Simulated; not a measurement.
# Ta2O5: interstitial F

What does interstitial F do to the electrons of Ta2O5 (P2/m host)? The defect is relaxed in a supercell and its densities are compared with the perfect crystal's.

Computed with an electronic-structure code (DFT PBE, scalar-relativistic, plane waves, PAW, unless a step's input says otherwise).

## 1. Starting point

Symmetry: P2/m, No. 10, monoclinic system. The conventional cell has a = 3.841 Å, b = 3.863 Å, c = 6.778 Å, α = 90.00°, β = 105.57°, γ = 90.00°. Ta (site symmetry m) is surrounded by 6 O at 1.90 to 2.21 Å. O (site symmetry m) has 2 Ta at 1.93 Å in its first shell of neighbours. O (site symmetry m) is surrounded by 3 Ta at 1.98 to 2.21 Å. Around O (site symmetry 2/m) lie 2 Ta at 1.90 Å.

As a file:

```xyz
56
Lattice="2.0225 -3.8627 6.5290 -5.6604 3.8627 6.5290 -7.6828 -7.7254 0.0000" Properties=species:S:1:pos:R:3 pbc="T T T"
Ta   -6.6271   -7.7254    5.1665
Ta  -10.4685   -3.8627    5.1665
Ta   -6.6271   -3.8627    5.1665
Ta   -8.4460   -3.8627   11.6954
Ta   -6.6271    0.0000    5.1665
Ta   -2.7856   -3.8627    5.1665
Ta   -4.6046    0.0000   11.6954
Ta   -2.7856    0.0000    5.1665
Ta   -6.7161   -7.7254    1.3625
Ta   -8.5351   -7.7254    7.8915
Ta   -4.6936   -7.7254    7.8915
Ta   -8.5351   -3.8627    7.8915
Ta   -4.6936   -3.8627    7.8915
Ta   -2.8747   -3.8627    1.3625
Ta   -4.6936    0.0000    7.8915
Ta   -0.8522   -3.8627    7.8915
O    -6.5914   -5.7941    5.2123
O    -8.4104   -5.7941   11.7412
O    -6.5914   -1.9314    5.2123
O    -2.7500   -5.7941    5.2123
O    -4.5690   -1.9314   11.7412
O    -2.7500   -1.9314    5.2123
O    -6.5914   -9.6568    5.2123
O   -10.4329   -5.7941    5.2123
O    -6.7517   -5.7941    1.3167
O    -8.5707   -5.7941    7.8457
O    -4.7293   -5.7941    7.8457
O    -8.5707   -1.9314    7.8457
O    -4.7293   -1.9314    7.8457
O    -2.9103   -1.9314    1.3167
O    -4.7293    1.9314    7.8457
O    -0.8878   -1.9314    7.8457
O    -8.5375   -7.7254    5.6843
O   -10.3564   -7.7254   12.2132
O    -8.5375   -3.8627    5.6843
O    -4.6961   -7.7254    5.6843
O    -6.5150   -3.8627   12.2132
O    -4.6961   -3.8627    5.6843
O    -0.8547   -3.8627    5.6843
O    -4.6961    0.0000    5.6843
O   -10.4660   -3.8627    7.3737
O    -6.6246   -7.7254    7.3737
O    -4.8057   -3.8627    0.8447
O    -6.6246   -3.8627    7.3737
O    -2.7832   -3.8627    7.3737
O    -6.6246    0.0000    7.3737
O    -2.7832    0.0000    7.3737
O    -0.9643    0.0000    0.8447
O    -6.6716   -7.7254    3.2645
O    -8.4905   -7.7254    9.7934
O    -6.6716   -3.8627    3.2645
O    -8.4905   -3.8627    9.7934
O    -4.6491   -3.8627    9.7934
O    -2.8302   -3.8627    3.2645
O    -4.6491    0.0000    9.7934
O    -2.8302    0.0000    3.2645
```

The runs take a perfect supercell of 56 atoms; the defect goes to fractional position (0.667, 0.417, 0.167).

## 2. The perfect supercell

Contents of input.yaml:

```yaml
crystal:
  lattice:
    - [2.022466, -3.862716, 6.528959]
    - [-5.66035, 3.862716, 6.528959]
    - [-7.682816, -7.725432, 1.0e-06]
  atoms:
    - { symbol: Ta, position: [0.55804, 0.233274, 0.837617] }
    - { symbol: Ta, position: [0.05804, 0.733274, 0.837617] }
    - { symbol: Ta, position: [0.30804, 0.483274, 0.587617] }
    - { symbol: Ta, position: [0.80804, 0.983274, 0.587617] }
    - { symbol: Ta, position: [0.05804, 0.733274, 0.337617] }
    - { symbol: Ta, position: [0.55804, 0.233274, 0.337617] }
    - { symbol: Ta, position: [0.80804, 0.983274, 0.087617] }
    - { symbol: Ta, position: [0.30804, 0.483274, 0.087617] }
    - { symbol: Ta, position: [0.19196, 0.016726, 0.912383] }
    - { symbol: Ta, position: [0.69196, 0.516726, 0.912383] }
    - { symbol: Ta, position: [0.94196, 0.266726, 0.662383] }
    - { symbol: Ta, position: [0.44196, 0.766726, 0.662383] }
    - { symbol: Ta, position: [0.69196, 0.516726, 0.412383] }
    - { symbol: Ta, position: [0.19196, 0.016726, 0.412383] }
    - { symbol: Ta, position: [0.44196, 0.766726, 0.162383] }
    - { symbol: Ta, position: [0.94196, 0.266726, 0.162383] }
    - { symbol: O, position: [0.439696, 0.358634, 0.709469] }
    - { symbol: O, position: [0.939696, 0.858634, 0.709469] }
    - { symbol: O, position: [0.189696, 0.608634, 0.459469] }
    - { symbol: O, position: [0.689696, 0.108634, 0.459469] }
    - { symbol: O, position: [0.939696, 0.858634, 0.209469] }
    - { symbol: O, position: [0.439696, 0.358634, 0.209469] }
    - { symbol: O, position: [0.689696, 0.108634, 0.959469] }
    - { symbol: O, position: [0.189696, 0.608634, 0.959469] }
    - { symbol: O, position: [0.060304, 0.141366, 0.790531] }
    - { symbol: O, position: [0.560304, 0.641366, 0.790531] }
    - { symbol: O, position: [0.810304, 0.391366, 0.540531] }
    - { symbol: O, position: [0.310304, 0.891366, 0.540531] }
    - { symbol: O, position: [0.560304, 0.641366, 0.290531] }
    - { symbol: O, position: [0.060304, 0.141366, 0.290531] }
    - { symbol: O, position: [0.310304, 0.891366, 0.040531] }
    - { symbol: O, position: [0.810304, 0.391366, 0.040531] }
    - { symbol: O, position: [0.482751, 0.387871, 0.95256] }
    - { symbol: O, position: [0.982751, 0.887871, 0.95256] }
    - { symbol: O, position: [0.232751, 0.637871, 0.70256] }
    - { symbol: O, position: [0.732751, 0.137871, 0.70256] }
    - { symbol: O, position: [0.982751, 0.887871, 0.45256] }
    - { symbol: O, position: [0.482751, 0.387871, 0.45256] }
    - { symbol: O, position: [0.732751, 0.137871, 0.20256] }
    - { symbol: O, position: [0.232751, 0.637871, 0.20256] }
    - { symbol: O, position: [0.267249, 0.862129, 0.79744] }
    - { symbol: O, position: [0.767249, 0.362129, 0.79744] }
    - { symbol: O, position: [0.017249, 0.112129, 0.54744] }
    - { symbol: O, position: [0.517249, 0.612129, 0.54744] }
    - { symbol: O, position: [0.767249, 0.362129, 0.29744] }
    - { symbol: O, position: [0.267249, 0.862129, 0.29744] }
    - { symbol: O, position: [0.517249, 0.612129, 0.04744] }
    - { symbol: O, position: [0.017249, 0.112129, 0.04744] }
    - { symbol: O, position: [0.375, 0.125, 0.875] }
    - { symbol: O, position: [0.875, 0.625, 0.875] }
    - { symbol: O, position: [0.125, 0.375, 0.625] }
    - { symbol: O, position: [0.625, 0.875, 0.625] }
    - { symbol: O, position: [0.875, 0.625, 0.375] }
    - { symbol: O, position: [0.375, 0.125, 0.375] }
    - { symbol: O, position: [0.625, 0.875, 0.125] }
    - { symbol: O, position: [0.125, 0.375, 0.125] }
basis:
  ecutwfc: 420
  fft_grid_basis: typed
kpoints:
  mp_grid: { grid: [2, 1, 1] }
hamiltonian:
  xc: pbe
  pseudopotentials: { kind: paw }
scf:
  occupations: { method: gaussian, width: 0.05 }
output:
  forces: true
  stress: false
  eigenvalues: true
  bader: false
  write_density: true
  volumetric_format: npy
```

Started as:

```console
$ dft run input.yaml --threads 8 --pin off --max-ram 16384MiB --backend cpu --events-out ev --progress --plain --runs-dir out
```

Log (excerpt; [...] marks lines left out):

```text
Warning: RAYON_NUM_THREADS=8 ignored (pool sized by the plan → 8); use --threads N
[...]
Pseudopotentials: kind: paw
Pseudopotential: Ta, paw, valence charge 13, recommended cutoff 420 eV (normal), Ta.paw
Pseudopotential: O, paw, valence charge 6, recommended cutoff 420 eV (normal), O.paw
Functional definition: PBE
[...]
Crystal: 56 atoms, lattice volume = 775.028 Å³
Basis set: ecut = 420 eV, 15167 PW (Γ), exchange–correlation on 108×128×150 points (8 copies of the dense FFT grid, shifted against one another)
Bands: 280, of which v1, the nominal top of the filled ones, is band 224 counted from 1 (223 counted from 0)
Symmetry: 16 space group operations
Space group: P2/m (ITA 10), of the structure as read, at distance tolerance 9.2e-5 Å
[...]
SCF iter   9: F=-181673.198082 eV  HF=-181673.198082 eV  |F-HF|=1.82e-8  |Δ(HF+E_count)|=   1.56e-8  Δρ=1.12e-6  dr2=1.21e-8  ethr=2.23e-11  ⟨swp⟩=10.0  Hψ=1937  notcnv=0
[...]
SCF converged after 9 iterations
Free energy (F): -181673.198082 eV
[...]
E sigma→0 (E₀):  -181673.198082 eV
Fermi energy:    8.242387 eV
[...]
--- Forces (eV/Å), atoms counted from 1 ---
  atom   1  Ta    -0.04041182     0.00428896     0.02447621
  atom   2  Ta    -0.04041182     0.00428896     0.02447621
  atom   3  Ta    -0.04041182     0.00428896     0.02447621
  atom   4  Ta    -0.04041182     0.00428896     0.02447621
  atom   5  Ta    -0.04041182     0.00428896     0.02447621
  atom   6  Ta    -0.04041182     0.00428896     0.02447621
  atom   7  Ta    -0.04041182     0.00428896     0.02447621
  atom   8  Ta    -0.04041182     0.00428896     0.02447621
[...]
--- Band table (eV) ---
[...]
```

Run time: 4.7 s. Hardware: 8 threads of Arm Neoverse V2, shared host; peak memory 2.1 GiB.

## 3. Relaxing the defect cell

Atoms within 3.2 Å of the site are nudged at random by about 0.03 Å, and the nearest get small starting moments, so that symmetry and spin can break.

Contents of input.yaml:

```yaml
crystal:
  lattice:
    - [2.022466, -3.862716, 6.528959]
    - [-5.66035, 3.862716, 6.528959]
    - [-7.682816, -7.725432, 1.0e-06]
  atoms:
    - { symbol: Ta, position: [0.55804, 0.233274, 0.837617] }
    - { symbol: Ta, position: [0.05804, 0.733274, 0.837617] }
    - { symbol: Ta, position: [0.30804, 0.483274, 0.587617] }
    - { symbol: Ta, position: [0.80804, 0.983274, 0.587617] }
    - { symbol: Ta, position: [0.05804, 0.733274, 0.337617] }
    - { symbol: Ta, position: [0.5583000461, 0.2309269093, 0.337880797] }
    - { symbol: Ta, position: [0.80804, 0.983274, 0.087617] }
    - { symbol: Ta, position: [0.3125560128, 0.4798114219, 0.0847415788] }
    - { symbol: Ta, position: [0.19196, 0.016726, 0.912383] }
    - { symbol: Ta, position: [0.6871242352, 0.5162399208, 0.9137511861] }
    - { symbol: Ta, position: [0.94196, 0.266726, 0.662383] }
    - { symbol: Ta, position: [0.44196, 0.766726, 0.662383] }
    - { symbol: Ta, position: [0.6932759894, 0.5218779287, 0.4122862034] }
    - { symbol: Ta, position: [0.19196, 0.016726, 0.412383] }
    - { symbol: Ta, position: [0.44196, 0.766726, 0.162383] }
    - { symbol: Ta, position: [0.9446543195, 0.2663795081, 0.1592692749] }
    - { symbol: O, position: [0.439696, 0.358634, 0.709469] }
    - { symbol: O, position: [0.939696, 0.858634, 0.709469] }
    - { symbol: O, position: [0.189696, 0.608634, 0.459469] }
    - { symbol: O, position: [0.689696, 0.108634, 0.459469] }
    - { symbol: O, position: [0.939696, 0.858634, 0.209469] }
    - { symbol: O, position: [0.4340702601, 0.3581287713, 0.2122099286], spin: 0.5 }
    - { symbol: O, position: [0.689696, 0.108634, 0.959469] }
    - { symbol: O, position: [0.189696, 0.608634, 0.959469] }
    - { symbol: O, position: [0.060304, 0.141366, 0.790531] }
    - { symbol: O, position: [0.560304, 0.641366, 0.790531] }
    - { symbol: O, position: [0.810304, 0.391366, 0.540531] }
    - { symbol: O, position: [0.310304, 0.891366, 0.540531] }
    - { symbol: O, position: [0.5633301693, 0.6407240907, 0.2885684518] }
    - { symbol: O, position: [0.060304, 0.141366, 0.290531] }
    - { symbol: O, position: [0.310304, 0.891366, 0.040531] }
    - { symbol: O, position: [0.8060371089, 0.392320883, 0.0390224455], spin: 0.5 }
    - { symbol: O, position: [0.4857450841, 0.386517025, 0.9527180624] }
    - { symbol: O, position: [0.982751, 0.887871, 0.95256] }
    - { symbol: O, position: [0.232751, 0.637871, 0.70256] }
    - { symbol: O, position: [0.732751, 0.137871, 0.70256] }
    - { symbol: O, position: [0.982751, 0.887871, 0.45256] }
    - { symbol: O, position: [0.482751, 0.387871, 0.45256] }
    - { symbol: O, position: [0.7301972299, 0.1392814197, 0.2037122978] }
    - { symbol: O, position: [0.232751, 0.637871, 0.20256] }
    - { symbol: O, position: [0.267249, 0.862129, 0.79744] }
    - { symbol: O, position: [0.767249, 0.362129, 0.79744] }
    - { symbol: O, position: [0.017249, 0.112129, 0.54744] }
    - { symbol: O, position: [0.517249, 0.612129, 0.54744] }
    - { symbol: O, position: [0.7689299502, 0.3549794201, 0.2952865191], spin: 0.5 }
    - { symbol: O, position: [0.267249, 0.862129, 0.29744] }
    - { symbol: O, position: [0.5102374053, 0.6124754533, 0.0431417527] }
    - { symbol: O, position: [0.017249, 0.112129, 0.04744] }
    - { symbol: O, position: [0.375, 0.125, 0.875] }
    - { symbol: O, position: [0.875, 0.625, 0.875] }
    - { symbol: O, position: [0.125, 0.375, 0.625] }
    - { symbol: O, position: [0.625, 0.875, 0.625] }
    - { symbol: O, position: [0.875, 0.625, 0.375] }
    - { symbol: O, position: [0.375, 0.125, 0.375] }
    - { symbol: O, position: [0.625, 0.875, 0.125] }
    - { symbol: O, position: [0.125, 0.375, 0.125] }
    - { symbol: F, position: [0.667875629, 0.4141862902, 0.1660048538], spin: 0.5 }
magnetization:
  spin_polarized: true
basis:
  ecutwfc: 420
  fft_grid_basis: typed
kpoints:
  mp_grid: { grid: [2, 1, 1] }
hamiltonian:
  xc: pbe
  pseudopotentials: { kind: paw }
scf:
  occupations: { method: gaussian, width: 0.05 }
output:
  forces: true
  stress: false
  eigenvalues: false
  bader: false
  write_density: false
  volumetric_format: npy
  populations: true
relax:
  adjacent_minimum: "off"
  max_steps: 30
  f_tol: 0.05
```

Started as:

```console
$ dft run input.yaml --threads 8 --pin off --max-ram 16384MiB --backend cpu --events-out ev --progress --plain --runs-dir out
```

Log:

```text
settings of this run that can trade accuracy for cost: output.eigenvalues: false. Do not mix this run's numbers with those of runs without the same settings; the input reference describes each key
Warning: RAYON_NUM_THREADS=8 ignored (pool sized by the plan → 8); use --threads N
Engine: dft, aarch64-unknown-linux-gnu
[... 3 set-up lines as earlier in the session ...]
Pseudopotential: F, paw, valence charge 7, recommended cutoff 420 eV (normal), F.paw
[... 1 set-up line as earlier in the session ...]
  parameter kappa = 0.804
  parameter beta = 0.06672455060314922
  exchange = pbe_x(kappa = kappa, mu = beta*pi^2/3)
  correlation = pbe_c(beta = beta)
Crystal: 57 atoms, lattice volume = 775.028 Å³
Basis set: ecut = 420 eV, 15167 PW (Γ), exchange–correlation on 108×128×150 points (8 copies of the dense FFT grid, shifted against one another)
Bands: 286, of which v1, the nominal top of the filled ones, is band 228 counted from 1 (227 counted from 0)
Symmetry: 1 space group operations
Space group: P1 (ITA 1), of the structure as read, at distance tolerance 9.2e-5 Å
Magnetic group: BNS 1.1 (UNI 1), of the structure as read, at distance tolerance 9.2e-5 Å
k-points: 2
Non-local potential: Ta, projectors of the file, l = 0: 3, l = 1: 2, l = 2: 2, l = 3: 1
Non-local potential: O, projectors of the file, l = 0: 2, l = 1: 2, l = 2: 1
Non-local potential: F, projectors of the file, l = 0: 2, l = 1: 2, l = 2: 1
PAW form: soft (Blöchl's): semilocal exchange-correlation on the pseudo side does not see the compensation charge
PAW one-centre angular grid: Ta, 590 points (default); XC on 64 Gauss nodes
PAW one-centre angular grid: O, 110 points (default); XC on 64 Gauss nodes
PAW one-centre angular grid: F, 110 points (default); XC on 64 Gauss nodes
Initial density: superposition of atomic densities (chi_scale 0.1, normalization cell, long waves kept (reshape's long-wave potential 0.52 eV rms))
Starting moments: Σ|m| = 2 μB on 4 of 57 sites
Initial wavefunctions: pseudopotential atomic-orbital guess
Functional: x = pbe(κ = 0.804, μ = 0.2195149727645171), c = pbe(β = 0.06672455060314922)
SCF iter   1: F=—  HF=-182478.493939 eV  |F-HF|=—  |Δ(HF+E_count)|=         —  Δρ=6.72e-2 (↑6.72e-2 ↓5.96e-2)  dr2=2.02e2  dr2_m=5.44e-1  M=0.179 μB ∫|m|=1.030 μB  β_m=0.30  ethr=3.10e-3  ⟨swp⟩=6.0  Hψ=4215  notcnv=0  defer=97
Mixer restart at iter 1: flushing history
preconditioner: auto → Kerker (q_TF=auto, 2.497 Å⁻¹)  [metal: Δε(μ)=0.001 eV  Ē_g=11.992 eV  σ=0.050 eV  W_gap=0.01  n_scr=206 (ndim 8)  ℏωp=24.1 eV  f_vac=0.087  D(μ)=21.35/eV (n_scr^D=148)]
spin=Collinear: Kerker preconditioning applied to the charge; magnetization (m = ρ↑ − ρ↓) channel mixes plain (no charge-response kernel on spin).
SCF iter   2: F=—  HF=-182477.388569 eV  |F-HF|=—  |Δ(HF+E_count)|=    1.11e0  Δρ=3.03e-2 (↑3.03e-2 ↓2.82e-2)  dr2=6.26e1  dr2_m=2.15e-1  M=0.839 μB ∫|m|=1.087 μB  β_m=0.40  ethr=3.10e-3  ⟨swp⟩=4.0  Hψ=2267  notcnv=0  defer=196
preconditioner: auto → Resta (q_TF=auto, 2.497 Å⁻¹)  ε∞=5.3  [insulator: Δε(μ)=0.070 eV  Ē_g=11.693 eV  σ=0.050 eV  W_gap=0.68  n_scr=206 (ndim 8)  ℏωp=24.1 eV  f_vac=0.090  D(μ)=7.13/eV (n_scr^D=24)  ε∞_Penn≈5.3]
spin=Collinear: Resta preconditioning applied to the charge; magnetization (m = ρ↑ − ρ↓) channel mixes plain (no charge-response kernel on spin).
SCF iter   3: F=—  HF=-182467.830190 eV  |F-HF|=—  |Δ(HF+E_count)|=    9.56e0  Δρ=1.82e-2 (↑1.74e-2 ↓1.82e-2)  dr2=8.09e0  dr2_m=2.01e-1  M=0.929 μB ∫|m|=1.064 μB  β_m=0.53  ethr=3.10e-3  ⟨swp⟩=3.5  Hψ=2083  notcnv=0  defer=190
SCF iter   4: F=—  HF=-182471.251984 eV  |F-HF|=—  |Δ(HF+E_count)|=    3.42e0  Δρ=1.08e-2 (↑1.08e-2 ↓8.39e-3)  dr2=1.67e0  dr2_m=1.69e-1  M=1.000 μB ∫|m|=1.149 μB  β_m=0.68  ethr=1.78e-3  ⟨swp⟩=2.2  Hψ=2011  notcnv=0  defer=194
[... 136 lines left out ...]
    - { symbol: O, position: [0.301778061162995, 0.8965589672847308, 0.043099585666743156] }
    - { symbol: O, position: [0.8096133709550579, 0.39761820195071623, 0.04300243098934278] }
    - { symbol: O, position: [0.4789207551171507, 0.3882687943332361, 0.9532506472158402] }
    - { symbol: O, position: [0.9727684841682465, 0.8874960553042124, 0.9534863882219907] }
    - { symbol: O, position: [0.2230770891714033, 0.6376721857951823, 0.7051154743076443] }
    - { symbol: O, position: [0.726054243725819, 0.1388386020638191, 0.7027773771219353] }
    - { symbol: O, position: [0.9755598909145575, 0.891644746315572, 0.4517229158711191] }
    - { symbol: O, position: [0.47383613553987586, 0.38933321981248487, 0.45356581328209566] }
    - { symbol: O, position: [0.7272175005515067, 0.1412237354937586, 0.20083499353486436] }
    - { symbol: O, position: [0.2254705900163015, 0.6406353977894929, 0.2031840637653332] }
    - { symbol: O, position: [0.2576063643822454, 0.86013242113692, 0.7993827447039439] }
    - { symbol: O, position: [0.7595290468456295, 0.36158846219730073, 0.798325684617433] }
    - { symbol: O, position: [0.011197832209672381, 0.11359508490976393, 0.5466445712472336] }
    - { symbol: O, position: [0.5075604049261653, 0.6124301863125342, 0.5488741899835277] }
    - { symbol: O, position: [0.7566553599824153, 0.36303694736539455, 0.2972212907554995] }
    - { symbol: O, position: [0.25916846095144774, 0.8638577388104582, 0.2973813686933248] }
    - { symbol: O, position: [0.5063271602772246, 0.6083267715810762, 0.04856532825634635] }
    - { symbol: O, position: [0.0053826115257185475, 0.10798680651511344, 0.047374347524716746] }
    - { symbol: O, position: [0.3819870329863909, 0.10939497969294412, 0.8583655290500914] }
    - { symbol: O, position: [0.8675614126276892, 0.6222318864190495, 0.8707310996088824] }
    - { symbol: O, position: [0.1217805782320528, 0.37091829090516326, 0.619524154556012] }
    - { symbol: O, position: [0.6222178200429243, 0.8708160144518011, 0.6202037026021272] }
    - { symbol: O, position: [0.8595143701570187, 0.6340747872878584, 0.3850061108670766] }
    - { symbol: O, position: [0.37896662767876554, 0.11804843806519075, 0.3683437832486622] }
    - { symbol: O, position: [0.622430105298126, 0.8674515495782613, 0.11938622909046584] }
    - { symbol: O, position: [0.18593136520241396, 0.30383775728218665, 0.05587160816725492] }
    - { symbol: F, position: [1.0355462774300275, 0.4584740474878434, 0.20652529021303573] }
--- Löwdin populations: 57 sites ---
  site symbol       q [e]    m [muB]
     0     Ta     11.2128     0.0000
     1     Ta     11.2220     0.0000
     2     Ta     11.2216     0.0000
     3     Ta     11.2191     0.0000
     4     Ta     11.2143     0.0000
     5     Ta     11.2175     0.0000
     6     Ta     11.2170     0.0000
     7     Ta     11.2035     0.0000
     8     Ta     11.2123     0.0000
     9     Ta     11.2173     0.0000
    10     Ta     11.2240     0.0000
    11     Ta     11.2201     0.0000
    12     Ta     11.2191     0.0000
    13     Ta     11.2224     0.0000
    14     Ta     11.2198     0.0000
    15     Ta     11.2040     0.0000
    16      O      6.6525    -0.0000
    17      O      6.6510    -0.0000
    18      O      6.6502    -0.0000
    19      O      6.6470    -0.0000
    20      O      6.6457    -0.0000
    21      O      6.6464    -0.0000
    22      O      6.6470    -0.0000
    23      O      6.6505    -0.0000
    24      O      6.6559    -0.0000
    25      O      6.6516    -0.0000
    26      O      6.6538    -0.0000
    27      O      6.6538    -0.0000
    28      O      6.6475    -0.0000
    29      O      6.6547    -0.0000
    30      O      6.6499    -0.0000
    31      O      6.6512    -0.0000
    32      O      6.6684    -0.0000
    33      O      6.6735    -0.0000
    34      O      6.6775    -0.0000
    35      O      6.6735    -0.0000
    36      O      6.6735    -0.0000
    37      O      6.6748    -0.0000
    38      O      6.6561    -0.0000
    39      O      6.6695    -0.0000
    40      O      6.6759    -0.0000
    41      O      6.6802    -0.0000
    42      O      6.6783    -0.0000
    43      O      6.6741    -0.0000
    44      O      6.6726    -0.0000
    45      O      6.6759    -0.0000
    46      O      6.6569    -0.0000
    47      O      6.6667    -0.0000
    48      O      6.5925    -0.0000
    49      O      6.6130    -0.0000
    50      O      6.6097    -0.0000
    51      O      6.6045    -0.0000
    52      O      6.5922    -0.0000
    53      O      6.6146    -0.0000
    54      O      6.6235    -0.0000
    55      O      6.6324    -0.0000
    56      F      7.4573    -0.0000
  spilling = 0.004478 (of n_electrons = 455.000000)
settings of this run that can trade accuracy for cost: output.eigenvalues: false. Do not mix this run's numbers with those of runs without the same settings; the input reference describes each key
```

Run time: 5.6 min. Hardware: 8 threads of Arm Neoverse V2, shared host; peak memory 3.6 GiB.

| step | energy from step 1 (eV) | largest force component (eV/Å) |
| --- | --- | --- |
| 1 | 0.000 | 7.587 |
| 2 | -2.896 | 3.311 |
| 3 | -4.086 | 1.652 |
| 4 | -4.565 | 0.828 |
| 5 | -4.879 | 0.696 |
| 6 | -5.152 | 0.653 |
| 7 | -5.368 | 0.599 |
| 8 | -5.532 | 0.411 |
| 9 | -5.634 | 0.346 |
| 10 | -5.730 | 0.264 |
| 11 | -5.815 | 0.524 |
| 12 | -5.904 | 0.378 |
| 13 | -5.993 | 0.486 |
| 14 | -6.113 | 0.344 |
| 15 | -6.232 | 0.359 |
| 16 | -6.365 | 0.579 |
| 17 | -6.520 | 0.362 |
| 18 | -6.603 | 1.280 |
| 19 | -6.691 | 0.666 |
| 20 | -6.797 | 0.586 |
| 21 | -6.924 | 0.395 |
| 22 | -7.065 | 0.311 |
| 23 | -7.182 | 0.256 |
| 24 | -7.257 | 0.236 |
| 25 | -7.286 | 0.300 |
| 26 | -7.301 | 0.126 |
| 27 | -7.304 | 0.027 |
| 28 | -7.304 | 0.027 |

(Continued in part 2 of 3.)
